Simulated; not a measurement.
# The cluster As₄P: the relaxed shape and its frontier levels

What does the cluster As₄P look like as a doublet, and where do its frontier electrons sit?

Computed with an electronic-structure code, Gaussian basis. Level: UKS PBE0-D4/def2-TZVP.

Plan: a search for the lowest solution at PBE-D4/def2-SVP; a single point at PBE0-D4/def2-TZVP.

2 further runs of the same task are left out: 2 set aside as unsound or not needed.

## Step 1: The relaxed structure

The geometry is that of the doublet, from an earlier relaxation (B3LYP-D4/def2-SVP). At that level it is the lowest of the isomers that a small search found.

5 atoms, charge 0, spin multiplicity 2.

Atoms are counted from 1 here; the program's logs count them from 0.

Bond lengths: P1–As2 2.333 Å, P1–As4 2.400 Å, P1–As5 2.400 Å, As2–As4 2.511 Å, As2–As5 2.511 Å, As3–As4 2.473 Å, As3–As5 2.473 Å. Angles: As2–P1–As4 64.1°, As2–P1–As5 64.1°, As4–P1–As5 85.0°, P1–As2–As4 59.3°, P1–As2–As5 59.3°, As4–As2–As5 80.5°, As4–As3–As5 82.0°, P1–As4–As2 56.7°, P1–As4–As3 90.7°, As2–As4–As3 89.7°, P1–As5–As2 56.7°, P1–As5–As3 90.7°, As2–As5–As3 89.7°.

Bonds by kind at the end (by distance):

```
 bond  count  shortest (Å)  longest (Å)
As–As      4         2.473        2.511
 As–P      3         2.333        2.400
```

## Step 2: Searching for the lowest solution, PBE-D4/def2-SVP

start.molden holds the orbitals of an earlier run on this state, given as this run's starting guess.

Contents of in.yaml:

```yaml
crystal:
  periodic: [false, false, false]
  atoms:
    - {symbol: P, position_ang: [0.383210, 0.118345, -1.602834]}
    - {symbol: As, position_ang: [1.540524, 0.729024, 0.328118]}
    - {symbol: As, position_ang: [-1.570231, -0.687660, 1.147323]}
    - {symbol: As, position_ang: [0.507200, -1.549875, 0.118688]}
    - {symbol: As, position_ang: [-0.860704, 1.390166, 0.008715]}
basis:
  gaussian: {orbitals: def2-SVP, initial_orbitals: start.molden}
magnetization: {spin_polarized: true, initial_magnetization: 1}
hamiltonian: {xc: pbe, dispersion: d4}
output: {orbitals: {seedname: orbitals}}
```

Launch:

```bash
> dft run in.yaml --threads 4 --pin off --events-out ev --progress --plain --max-ram 8704MiB
```

Standard output:

```text
Functional definition: PBE
  name "PBE"
  cite "Perdew, Burke & Ernzerhof, Phys. Rev. Lett. 77, 3865 (1996) doi:10.1103/PhysRevLett.77.3865"
  parent pbe
  parameter kappa = 0.804
  parameter beta = 0.06672455060314922
  exchange = pbe_x(kappa = kappa, mu = beta*pi^2/3)
  correlation = pbe_c(beta = beta)
1659 factors; their error is unknown
mean field evaluation 1: about -252548.1796 eV, gradient 7.0e1 eV
mean field evaluation 2: about -252560.4078 eV, gradient 1.9e1 eV
mean field evaluation 4: about -252578.6653 eV, gradient 8.5e0 eV
mean field evaluation 8: about -252583.1881 eV, gradient 5.5e-2 eV
mean field evaluation 16: about -252582.1557 eV, gradient 1.2e1 eV
mean field evaluation 32: about -252583.0429 eV, gradient 9.5e-5 eV
mean field -252583.04292786 eV, -9282.2556206630 hartree, gradient 2.4e-5 eV, S^2 0.756356; 2 other end points of the search recorded, 0 dependent functions left out
reference -252583.04295590 eV, -9282.2556216936 hartree; 74, 73 occupied and 72, 73 virtual orbitals, 1659 factors
Total energy: -252583.46153820 eV, -9282.2710043097 hartree
```

Run time: 6 s. Hardware: 4 threads of Arm Neoverse V2, shared host.

HOMO -4.69 eV, LUMO -3.74 eV (over both spins); ⟨S²⟩ 0.756 (pure: 0.75).

## Step 3: Single point, PBE0-D4/def2-TZVP

in.yaml, as its differences from that of step 2:

```diff
@@ -9,5 +9,6 @@
 basis:
-  gaussian: {orbitals: def2-SVP, initial_orbitals: start.molden}
+  gaussian: {orbitals: def2-TZVP, initial_orbitals: start.molden}
 magnetization: {spin_polarized: true, initial_magnetization: 1}
-hamiltonian: {xc: pbe, dispersion: d4}
+hamiltonian: {xc: pbe0, dispersion: d4}
+scf: {omitted_lower_state_checks: [starts]}
 output: {orbitals: {seedname: orbitals}}
```

Launched as before.

Standard output (excerpt; [...] marks lines left out):

```text
Functional definition: PBE0
  name "PBE0"
  cite "Adamo & Barone, J. Chem. Phys. 110, 6158 (1999) doi:10.1063/1.478522"
  cite "Perdew, Burke & Ernzerhof, Phys. Rev. Lett. 77, 3865 (1996) doi:10.1103/PhysRevLett.77.3865"
  parent pbe
[...]
1525 factors; integrals over basis functions are off by at most 4.8e-4 eV
[...]
mean field -252623.71729103 eV, -9283.7503759398 hartree, gradient 4.7e-5 eV, S^2 0.762965; 0 other end points of the search recorded, 0 dependent functions left out
reference -252623.71731683 eV, -9283.7503768877 hartree; 74, 73 occupied and 155, 156 virtual orbitals, 1525 factors
Total energy: -252624.07271604 eV, -9283.7634375678 hartree
Checks for a lower state left out: starts
```

Wall time 14 s (4 threads of Arm Neoverse V2, shared host); peak memory 1.1 GiB.

Report: HOMO -5.75 eV, LUMO -3.01 eV (over both spins); ⟨S²⟩ 0.763 (pure: 0.75).

Mulliken charges, from this run's orbitals:

```
atom  value (e)
  P1      -0.09
 As2       0.06
 As3      -0.03
 As4       0.03
 As5       0.03
```

Mulliken spin populations:

```
atom  value (e)
  P1       0.11
 As2       0.17
 As3       0.92
 As4      -0.10
 As5      -0.10
```

Largest Mayer bond orders: As3–As4 1.07; As3–As5 1.07; P1–As2 1.06; P1–As4 0.97; P1–As5 0.97; As2–As4 0.93; As2–As5 0.93.

The fields below are evaluated on a grid from the run's orbitals.

Frontier orbitals at PBE0-D4/def2-TZVP (alpha spin), with the share of their density that lies nearest to each atom:

```
orbital  energy (eV)                                           lies on
   HOMO        -5.75                       As3 55 %; As2 20 %; P1 14 %
   LUMO        -1.97  As3, As4, As5 about 23 % each; As2 18 %; P1 12 %
```

ELF in a plane through or near 3 of the atoms.

Values, 10 rows by 14 columns:
```
0.00 0.00 0.00 0.00 0.00 0.03 0.11 0.13 0.03 0.01 0.00 0.00 0.00 0.00
0.00 0.00 0.00 0.00 0.05 0.59 0.87 0.90 0.64 0.06 0.00 0.00 0.00 0.00
0.00 0.00 0.00 0.01 0.11 0.73 0.66 0.68 0.75 0.11 0.01 0.00 0.00 0.00
0.00 0.06 0.21 0.28 0.33 0.50 0.59 0.56 0.43 0.10 0.05 0.02 0.00 0.00
0.03 0.53 0.81 0.52 0.27 0.75 0.43 0.34 0.52 0.53 0.47 0.20 0.03 0.00
0.07 0.68 0.87 0.22 0.67 0.42 0.35 0.29 0.51 0.70 0.65 0.29 0.04 0.00
0.01 0.26 0.59 0.62 0.59 0.73 0.24 0.30 0.45 0.26 0.21 0.08 0.01 0.00
0.00 0.01 0.03 0.05 0.16 0.57 0.32 0.33 0.59 0.08 0.01 0.00 0.00 0.00
0.00 0.00 0.00 0.00 0.08 0.74 0.90 0.92 0.77 0.11 0.00 0.00 0.00 0.00
0.00 0.00 0.00 0.00 0.01 0.26 0.59 0.64 0.28 0.01 0.00 0.00 0.00 0.00
```
The map spans 9.3 Å across and 8.4 Å up, centred on the molecule. Atoms in the plane (x, y in Å): As3 (-2.1, 0.0), As4 (-0.2, -1.6), As5 (-0.2, 1.6).

On the surface of density 0.002 e/bohr³ the electrostatic potential runs from -0.12 V near P1 to 0.83 V near As5.

The spin density lies nearest to As3 67 %; As2 13 %; P1 9 %.

## Step 4: What came out

| quantity | value |
| --- | --- |
| point group | Cs |
| commonest bond | As–As, 4 of mean length 2.492 Å |
| HOMO, LUMO at PBE0-D4/def2-TZVP (over both spins) | -5.75, -3.01 eV |
| ⟨S²⟩ | 0.763 |

In words: No usable vibrations, so a minimum isn't proven. The alpha HOMO lies nearest to As3 55 %; As2 20 % and the alpha LUMO to As3, As4, As5 about 23 % each; As2 18 % (shares on a coarse grid); over both spins the LUMO of beta spin, not drawn, take the frontier's place. Whether this spin is the lowest isn't tested here.
